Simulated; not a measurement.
TiO2:

```
Ti O
1.0
     2.96826    0.00000    0.00000
     0.00021    4.70761    0.00000
     1.48357    0.24235    7.08346
Ti O
3 6
Direct
  0.00337 0.00039 0.00070
  0.34464 0.48026 0.31696
  0.66171 0.52047 0.68450
  0.44004 0.18544 0.12854
  0.77793 0.29773 0.45188
  0.10124 0.30895 0.80624
  0.90650 0.69184 0.19517
  0.22941 0.70301 0.54951
  0.56803 0.81530 0.87283
```

The cell comes from a database or a generator and needn't be the stable form of this composition.

Program: an electronic-structure code. Alike in all runs: potentials or basis built-in PAW; no spin polarisation; cell as given; k mesh 9 × 6 × 4; smearing fermi-dirac 0.05 eV.

Task: Order these runs on this cell by their band gap on the k mesh, lowest first.
A. level r2SCAN+U; U Ti d U = 6 eV; cutoff (eV) 500; points for each segment of the path 10; hubbard projectors ortho-atomic (the default); double counting fll (the default)
B. level PBE; cutoff (eV) 800
C. level LDA+U; U Ti d U = 3 eV; cutoff (eV) 420; points for each segment of the path 10; hubbard projectors ortho-atomic (the default); double counting fll (the default)

Result: B (2.26 eV), C (2.53 eV), A (3.46 eV).


A k mesh can miss the band edges.

Wall-clock times with 9 atoms in the input: PBE single point, 30 s; LDA+U band structure, 35 s; r2SCAN+U band structure, 61 s. They ran on 4 threads of Arm Neoverse V1. This isn't a like-for-like benchmark. The hosts were shared, so the times are rough. The program was a development build.
